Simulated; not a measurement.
**CH₃FGaI: a spread of methods and bases**

Aim: run CH₃FGaI under a spread of inputs, and see what each costs and gives.

Program: an electronic-structure code, Gaussian basis. Level of theory: the settings change from run to run. These are calculated values, not measurements.

### Step 1. The relaxed structure

The geometry comes from an earlier relaxation with PBE0-D4 in a triple-zeta def2 set; it is a stationary point, not always the lowest conformer. I takes a core potential in def2 sets; no spin-orbit term is included.

SMILES `[CH3][Ga]([F])[I]`, 7 atoms, charge 0, spin multiplicity 1.

Atoms are counted from 1 here; the program's logs count them from 0.

Bond lengths: C1–Ga2 1.945 Å, C1–H5 1.091 Å, C1–H6 1.091 Å, C1–H7 1.090 Å, Ga2–F3 1.754 Å, Ga2–I4 2.475 Å. Angles: Ga2–C1–H5 109.6°, Ga2–C1–H6 109.4°, Ga2–C1–H7 110.0°, H5–C1–H6 108.2°, H5–C1–H7 109.9°, H6–C1–H7 109.6°, C1–Ga2–F3 120.2°, C1–Ga2–I4 127.0°, F3–Ga2–I4 112.7°.

Coordinates:

```xyz
7
CH3FGaI
C    -0.19989    0.91172    0.40560
Ga    0.30983   -0.79368   -0.37880
F     1.98564   -1.11376   -0.78393
I    -1.18311   -2.69434   -0.91191
H    -0.98466    1.37185   -0.19618
H    -0.59266    0.74553    1.40998
H     0.66484    1.57268    0.45522
```

### Step 2. r2SCAN/def2-TZVPP

This run has charge -1, multiplicity 2, D3(BJ) with three-body dispersion.

File in.yaml:

```yaml
crystal:
  periodic: [false, false, false]
  atoms:
    - {symbol: C, position_ang: [-0.199894, 0.911720, 0.405605]}
    - {symbol: Ga, position_ang: [0.309832, -0.793682, -0.378796]}
    - {symbol: F, position_ang: [1.985639, -1.113765, -0.783926]}
    - {symbol: I, position_ang: [-1.183114, -2.694338, -0.911914]}
    - {symbol: H, position_ang: [-0.984658, 1.371854, -0.196177]}
    - {symbol: H, position_ang: [-0.592655, 0.745533, 1.409980]}
    - {symbol: H, position_ang: [0.664841, 1.572679, 0.455217]}
basis:
  gaussian: {orbitals: def2-TZVPP}
total_charge: -1
magnetization: {spin_polarized: true, initial_magnetization: 1}
hamiltonian: {xc: {name: r2SCAN}, dispersion: d3bjatm}
output: {forces: true}
```

Run with:

```bash
> dft run in.yaml --threads 4 --pin off --events-out ev --progress --plain --max-ram 10444MiB
```

Standard output, shortened:

```text
Functional definition: r2SCAN
  name "r2SCAN"
  cite "Furness, Kaplan, Ning, Perdew & Sun, J. Phys. Chem. Lett. 11, 8208 (2020) doi:10.1021/acs.jpclett.0c02405"
  cite "Furness, Kaplan, Ning, Perdew & Sun, J. Phys. Chem. Lett. 11, 9248 (2020) doi:10.1021/acs.jpclett.0c03077"
  parent r2scan
[...]
1248 factors; their error is unknown
[...]
mean field -64287.39816284 eV, -2362.5183069207 hartree, gradient 2.6e-5 eV, S^2 0.757925; 3 other end points of the search recorded, 0 dependent functions left out
[...]
reference -64287.39817803 eV, -2362.5183074791 hartree; 38, 37 occupied and 164, 165 virtual orbitals, 1248 factors
Total energy: -64287.43619914 eV, -2362.5197047290 hartree
Atom 0 at    -0.199894     0.911720     0.405605 Å, force    -0.505165     0.262156     0.295110 eV/Å
Atom 1 at     0.309832    -0.793682    -0.378796 Å, force    -0.330852     0.415059     0.155939 eV/Å
Atom 2 at     1.985639    -1.113765    -0.783926 Å, force     1.317931    -0.295076    -0.324317 eV/Å
Atom 3 at    -1.183114    -2.694338    -0.911914 Å, force    -0.609071    -0.765508    -0.206365 eV/Å
Atom 4 at    -0.984658     1.371854    -0.196177 Å, force     0.056953     0.160051     0.054419 eV/Å
Atom 5 at    -0.592655     0.745533     1.409980 Å, force     0.040811     0.204260     0.039954 eV/Å
Atom 6 at     0.664841     1.572679     0.455217 Å, force     0.029393     0.019059    -0.014740 eV/Å
Dipole moment:    -0.552175    -0.125499     0.047137 e Å
```

Wall time 10 s (4 threads of AMD EPYC 7B13, shared host); peak memory 0.56 GiB.

Largest force 1.389 eV/Å, ⟨S²⟩ 0.758.

### Step 3. SVWN5/def2-SVPD

Set apart from the defaults: multiplicity 3.

in.yaml, as its differences from that of step 2:

```diff
@@ -11,6 +11,5 @@
 basis:
-  gaussian: {orbitals: def2-TZVPP}
-total_charge: -1
-magnetization: {spin_polarized: true, initial_magnetization: 1}
-hamiltonian: {xc: {name: r2SCAN}, dispersion: d3bjatm}
+  gaussian: {orbitals: def2-SVPD}
+magnetization: {spin_polarized: true, initial_magnetization: 2}
+hamiltonian: {xc: {name: SVWN5}}
 output: {forces: true}
```

Launched as before.

Standard output, shortened:

```text
Functional definition: SVWN5
  name "SVWN5"
  cite "Dirac, Proc. Camb. Phil. Soc. 26, 376 (1930) doi:10.1017/S0305004100016108"
  cite "Slater, Phys. Rev. 81, 385 (1951) doi:10.1103/PhysRev.81.385"
  cite "Vosko, Wilk & Nusair, Can. J. Phys. 58, 1200 (1980) doi:10.1139/p80-159"
[...]
1342 factors; their error is unknown
[...]
mean field -64149.67011043 eV, -2357.4568943502 hartree, gradient 4.2e-6 eV, S^2 2.001294; 10 other end points of the search recorded, 0 dependent functions left out
[...]
reference -64149.67016433 eV, -2357.4568963310 hartree; 38, 36 occupied and 102, 104 virtual orbitals, 1342 factors
Total energy: -64149.67016433 eV, -2357.4568963310 hartree
Atom 0 at    -0.199894     0.911720     0.405605 Å, force    -0.385014     1.383789     0.648992 eV/Å
Atom 1 at     0.309832    -0.793682    -0.378796 Å, force     0.941504     0.635303     0.064874 eV/Å
Atom 2 at     1.985639    -1.113765    -0.783926 Å, force     1.347201     0.184295    -0.131225 eV/Å
Atom 3 at    -1.183114    -2.694338    -0.911914 Å, force    -1.994279    -2.241121    -0.580604 eV/Å
Atom 4 at    -0.984658     1.371854    -0.196177 Å, force    -0.463019     0.118197    -0.513087 eV/Å
Atom 5 at    -0.592655     0.745533     1.409980 Å, force    -0.201268    -0.324975     0.605427 eV/Å
Atom 6 at     0.664841     1.572679     0.455217 Å, force     0.754876     0.244512    -0.094376 eV/Å
Dipole moment:    -0.491215     0.227608     0.178413 e Å
```

It took 8 s on 4 threads of AMD EPYC 7B13, shared host.

Largest force 3.056 eV/Å, dipole 2.74 D, ⟨S²⟩ 2.001.

### Step 4. wPBEh/def2-mTZVP

Options: atoms shaken by 0.08 Å.

File in.yaml:

```yaml
crystal:
  periodic: [false, false, false]
  atoms:
    - {symbol: C, position_ang: [-0.225187, 0.724894, 0.282542]}
    - {symbol: Ga, position_ang: [0.332036, -0.743414, -0.224789]}
    - {symbol: F, position_ang: [1.998683, -1.117361, -0.712156]}
    - {symbol: I, position_ang: [-1.160884, -2.732905, -0.846103]}
    - {symbol: H, position_ang: [-0.880216, 1.396271, -0.141003]}
    - {symbol: H, position_ang: [-0.644965, 0.720599, 1.432425]}
    - {symbol: H, position_ang: [0.629594, 1.696393, 0.371114]}
basis:
  gaussian: {orbitals: def2-mTZVP}
hamiltonian: {xc: {name: wPBEh}}
```

Same command.

Standard output, shortened:

```text
Functional definition: wPBEh
  name "wPBEh"
  cite "Heyd, Scuseria & Ernzerhof, J. Chem. Phys. 118, 8207 (2003) doi:10.1063/1.1564060"
  cite "Krukau, Vydrov, Izmaylov & Scuseria, J. Chem. Phys. 125, 224106 (2006) doi:10.1063/1.2404663"
  cite "Heyd & Scuseria, J. Chem. Phys. 120, 7274 (2004) doi:10.1063/1.1668634"
  cite "Ernzerhof & Perdew, J. Chem. Phys. 109, 3313 (1998) doi:10.1063/1.476928"
  cite "Perdew, Burke & Ernzerhof, Phys. Rev. Lett. 77, 3865 (1996) doi:10.1103/PhysRevLett.77.3865"
  parent pbe
[...]
1093 factors; integrals over basis functions are off by at most 1.0e-3 eV
95 factors; integrals over basis functions are off by at most 3.9e-7 eV
[...]
mean field -64271.34062403 eV, -2361.9282032539 hartree, gradient 3.4e-5 eV, S^2 0.000000; 0 other end points of the search recorded, 0 dependent functions left out
reference -64271.34066203 eV, -2361.9282046502 hartree; 37, 37 occupied and 82, 82 virtual orbitals, 1093 factors
Total energy: -64271.34066203 eV, -2361.9282046502 hartree
```

It took 1.4 s on 4 threads of AMD EPYC 7B13, shared host.

### Step 5. B3LYP5/def2-TZVPP

Set apart from the defaults: multiplicity 3, a grid of angular degree 23.

File in.yaml:

```yaml
crystal:
  periodic: [false, false, false]
  atoms:
    - {symbol: C, position_ang: [-0.199894, 0.911720, 0.405605]}
    - {symbol: Ga, position_ang: [0.309832, -0.793682, -0.378796]}
    - {symbol: F, position_ang: [1.985639, -1.113765, -0.783926]}
    - {symbol: I, position_ang: [-1.183114, -2.694338, -0.911914]}
    - {symbol: H, position_ang: [-0.984658, 1.371854, -0.196177]}
    - {symbol: H, position_ang: [-0.592655, 0.745533, 1.409980]}
    - {symbol: H, position_ang: [0.664841, 1.572679, 0.455217]}
basis:
  gaussian: {orbitals: def2-TZVPP, final_grid: {core_spheres: 8, valence_spheres: 7, degree: 23}}
magnetization: {spin_polarized: true, initial_magnetization: 2}
hamiltonian: {xc: {name: B3LYP5}}
```

Same command.

Standard output, shortened:

```text
Functional definition: B3LYP5
  name "B3LYP5"
  cite "Stephens, Devlin, Chabalowski & Frisch, J. Phys. Chem. 98, 11623 (1994) doi:10.1021/j100096a001"
  cite "Becke, Phys. Rev. A 38, 3098 (1988) doi:10.1103/PhysRevA.38.3098"
  cite "Lee, Yang & Parr, Phys. Rev. B 37, 785 (1988) doi:10.1103/PhysRevB.37.785"
  cite "Vosko, Wilk & Nusair, Can. J. Phys. 58, 1200 (1980) doi:10.1139/p80-159"
[...]
1327 factors; their error is unknown
[...]
mean field -64277.74075189 eV, -2362.1634036144 hartree, gradient 1.1e-5 eV, S^2 2.005454; 9 other end points of the search recorded, 0 dependent functions left out
reference -64277.74096885 eV, -2362.1634115876 hartree; 38, 36 occupied and 164, 166 virtual orbitals, 1327 factors
Total energy: -64277.74096885 eV, -2362.1634115876 hartree
```

It took 21 s on 4 threads of AMD EPYC 7B13, shared host; peak memory 1.2 GiB.

⟨S²⟩ 2.005.

### Step 6. BHLYP/def2-SVPD

in.yaml, as its differences from that of step 5:

```diff
@@ -11,4 +11,3 @@
 basis:
-  gaussian: {orbitals: def2-TZVPP, final_grid: {core_spheres: 8, valence_spheres: 7, degree: 23}}
-magnetization: {spin_polarized: true, initial_magnetization: 2}
-hamiltonian: {xc: {name: B3LYP5}}
+  gaussian: {orbitals: def2-SVPD}
+hamiltonian: {xc: {name: BHLYP}}
```

Launched as before.

Standard output:

```text
Functional definition: BHLYP
  name "BHLYP"
  cite "Becke, J. Chem. Phys. 98, 1372 (1993) doi:10.1063/1.464304"
  cite "Becke, Phys. Rev. A 38, 3098 (1988) doi:10.1103/PhysRevA.38.3098"
  cite "Lee, Yang & Parr, Phys. Rev. B 37, 785 (1988) doi:10.1103/PhysRevB.37.785"
  parameter a = 0.5
  exchange = (1 - a)*b88_x + a*exact_x
  correlation = lyp_c
1565 factors; their error is unknown
mean field evaluation 1: about -64265.9541 eV, gradient 5.0e1 eV
mean field evaluation 2: about -64264.5408 eV, gradient 6.1e1 eV
mean field evaluation 4: about -64270.8229 eV, gradient 1.7e0 eV
mean field evaluation 8: about -64271.5508 eV, gradient 9.5e-2 eV
mean field -64271.55082109 eV, -2361.9359278533 hartree, gradient 6.3e-5 eV, S^2 0.000000; 0 other end points of the search recorded, 0 dependent functions left out
reference -64271.55101532 eV, -2361.9359349912 hartree; 37, 37 occupied and 103, 103 virtual orbitals, 1565 factors
Total energy: -64271.55101532 eV, -2361.9359349912 hartree
```

It took 1.6 s on 4 threads of AMD EPYC 7B13, shared host.

### Step 7. PBE0/def2-TZVPP

Options: D4 dispersion.

in.yaml, as its differences from that of step 6:

```diff
@@ -11,3 +11,3 @@
 basis:
-  gaussian: {orbitals: def2-SVPD}
-hamiltonian: {xc: {name: BHLYP}}
+  gaussian: {orbitals: def2-TZVPP}
+hamiltonian: {xc: {name: PBE0}, dispersion: d4}
```

Same command.

Standard output:

```text
Functional definition: PBE0
  name "PBE0"
  cite "Adamo & Barone, J. Chem. Phys. 110, 6158 (1999) doi:10.1063/1.478522"
  cite "Perdew, Burke & Ernzerhof, Phys. Rev. Lett. 77, 3865 (1996) doi:10.1103/PhysRevLett.77.3865"
  parent pbe
  parameter a = 0.25
  parameter kappa = 0.804
  parameter beta = 0.06672455060314922
  exchange = (1 - a)*pbe_x(kappa = kappa, mu = beta*pi^2/3) + a*exact_x
  correlation = pbe_c(beta = beta)
1344 factors; their error is unknown
mean field evaluation 1: about -64267.7566 eV, gradient 6.5e1 eV
mean field evaluation 2: about -64257.7650 eV, gradient 1.0e2 eV
mean field evaluation 4: about -64275.5997 eV, gradient 5.2e0 eV
mean field evaluation 8: about -64275.6463 eV, gradient 5.7e-2 eV
mean field evaluation 16: about -64276.1135 eV, gradient 4.0e-4 eV
mean field -64276.11348978 eV, -2362.1036028347 hartree, gradient 6.5e-5 eV, S^2 0.000000; 0 other end points of the search recorded, 0 dependent functions left out
reference -64276.11351802 eV, -2362.1036038726 hartree; 37, 37 occupied and 165, 165 virtual orbitals, 1344 factors
Total energy: -64276.24545810 eV, -2362.1084525811 hartree
```

Wall time 1.9 s (4 threads of AMD EPYC 7B13, shared host); peak memory 0.48 GiB.

### Step 8. RPA/def2-SVPD

This run has relativity set to scalar, correlated electrons set to all, the search for lower states set to off.

in.yaml, as its differences from that of step 7:

```diff
@@ -11,3 +11,5 @@
 basis:
-  gaussian: {orbitals: def2-TZVPP}
-hamiltonian: {xc: {name: PBE0}, dispersion: d4}
+  gaussian: {orbitals: def2-SVPD}
+hamiltonian: {xc: {name: HF}, pseudopotentials: {relativity: scalar}}
+correlation: {method: rpa, electrons: all}
+scf: {lower_state_search: off}
```

Launched as before.

Standard output:

```text
Functional definition: HF
  name "HF"
  cite "Fock, Z. Phys. 61, 126 (1930) doi:10.1007/BF01340294"
  parent pbe
  exchange = exact_x
  correlation = 0
these checks for a lower state are left out or cut short: stability, starts, cluster_reference, orbital_swaps, neighbouring_geometries, increment
1468 factors; integrals over basis functions are off by at most 1.2e-3 eV
mean field evaluation 1: about -64593.4160 eV, gradient 3.6e1 eV
mean field evaluation 2: about -64593.4327 eV, gradient 3.6e1 eV
mean field evaluation 4: about -64596.1130 eV, gradient 2.9e0 eV
mean field evaluation 8: about -64596.1477 eV, gradient 1.9e-4 eV
mean field -64596.14771519 eV, -2373.8646436919 hartree, gradient 1.5e-6 eV, S^2 0.000000; 0 other end points of the search recorded, 0 dependent functions left out
reference -64596.14771519 eV, -2373.8646436919 hartree; 37, 37 occupied and 103, 103 virtual orbitals, 1468 factors
Total energy: -64618.14655223 eV, -2374.6730860416 hartree
Relativity: scalar
Checks for a lower state left out: stability, starts, cluster_reference, orbital_swaps, neighbouring_geometries, increment
```

Run time: 2.5 s. Hardware: 4 threads of AMD EPYC 7B13, shared host; peak memory 0.43 GiB.

### Step 9. CAM-B3LYP/x2c-TZVPPall

Options: D3(BJ) dispersion.

in.yaml, as its differences from that of step 8:

```diff
@@ -11,5 +11,4 @@
 basis:
-  gaussian: {orbitals: def2-SVPD}
-hamiltonian: {xc: {name: HF}, pseudopotentials: {relativity: scalar}}
-correlation: {method: rpa, electrons: all}
-scf: {lower_state_search: off}
+  gaussian: {orbitals: x2c-TZVPPall}
+hamiltonian: {xc: {name: CAM-B3LYP}, dispersion: d3bj}
+output: {forces: true}
```

Same command.

Standard output, shortened:

```text
Functional definition: CAM-B3LYP
  name "CAM-B3LYP"
  cite "Yanai, Tew & Handy, Chem. Phys. Lett. 393, 51 (2004) doi:10.1016/j.cplett.2004.06.011"
  cite "Iikura, Tsuneda, Yanai & Hirao, J. Chem. Phys. 115, 3540 (2001) doi:10.1063/1.1383587"
  cite "Becke, Phys. Rev. A 38, 3098 (1988) doi:10.1103/PhysRevA.38.3098"
  cite "Lee, Yang & Parr, Phys. Rev. B 37, 785 (1988) doi:10.1103/PhysRevB.37.785"
  cite "Vosko, Wilk & Nusair, Can. J. Phys. 58, 1200 (1980) doi:10.1139/p80-159"
[...]
  # Exact exchange under (alpha + beta erf(omega r))/r, Becke's under what is left of 1/r.
[...]
1478 factors; their error is unknown
294 factors; integrals over basis functions are off by at most 7.1e-6 eV
[...]
mean field -250349.11395159 eV, -9200.1602449968 hartree, gradient 9.6e-6 eV, S^2 0.000000; 0 other end points of the search recorded, 0 dependent functions left out
[...]
reference -250349.11407173 eV, -9200.1602494117 hartree; 51, 51 occupied and 161, 161 virtual orbitals, 1478 factors
Total energy: -250349.24356921 eV, -9200.1650083565 hartree
Relativity: scalar
Atom 0 at    -0.199894     0.911720     0.405605 Å, force     0.040567    -0.057132    -0.029206 eV/Å
Atom 1 at     0.309832    -0.793682    -0.378796 Å, force    -0.085129     0.060185     0.039057 eV/Å
Atom 2 at     1.985639    -1.113765    -0.783926 Å, force    -0.089126     0.018682     0.022200 eV/Å
Atom 3 at    -1.183114    -2.694338    -0.911914 Å, force     0.094305     0.101781     0.026277 eV/Å
Atom 4 at    -0.984658     1.371854    -0.196177 Å, force     0.082925    -0.057659     0.048804 eV/Å
Atom 5 at    -0.592655     0.745533     1.409980 Å, force     0.045536     0.001900    -0.102034 eV/Å
Atom 6 at     0.664841     1.572679     0.455217 Å, force    -0.089077    -0.067757    -0.005097 eV/Å
Dipole moment:    -0.325876     0.437719     0.233307 e Å
```

It took 5 s on 4 threads of AMD EPYC 7B13, shared host; peak memory 0.87 GiB.

Largest force 0.141 eV/Å, dipole 2.85 D.

### Step 10. The runs in one table

```csv
level,charge,multiplicity,geometry,functions,energy (eV),time
r2SCAN/def2-TZVPP,-1,2,relaxed,202,-64287.436,10 s
SVWN5/def2-SVPD,0,3,relaxed,140,-64149.670,8 s
wPBEh/def2-mTZVP,0,1,shaken,119,-64271.341,1.4 s
B3LYP5/def2-TZVPP,0,3,relaxed,202,-64277.741,21 s
BHLYP/def2-SVPD,0,1,relaxed,140,-64271.551,1.6 s
PBE0/def2-TZVPP,0,1,relaxed,202,-64276.245,1.9 s
RPA/def2-SVPD,0,1,relaxed,140,-64618.147,2.5 s
CAM-B3LYP/x2c-TZVPPall,0,1,relaxed,212,-250349.244,5 s
```

### Step 11. What came out

| quantity | value |
| --- | --- |
| runs | 8 |
| quickest | wPBEh/def2-mTZVP, 1.4 s |
| slowest | B3LYP5/def2-TZVPP, 21 s |
| spread of total energies, same state and geometry | 186077.7 eV |

What this shows: Run time spans a factor of 15, from wPBEh/def2-mTZVP to B3LYP5/def2-TZVPP. The jobs differ in tasks and options as well as level. The totals spread over 186078 eV; they can't be compared across methods or bases. Some of these runs are scalar-relativistic and others not, which shifts the totals of all-electron atoms past neon by eV; core potentials, where a basis has them, take the core out of the total altogether. At the PBE0-D4/def2-TZVP geometry and in the same state, runs without warnings or point charges leave forces up to 0.14 eV/Å (CAM-B3LYP/x2c-TZVPPall).
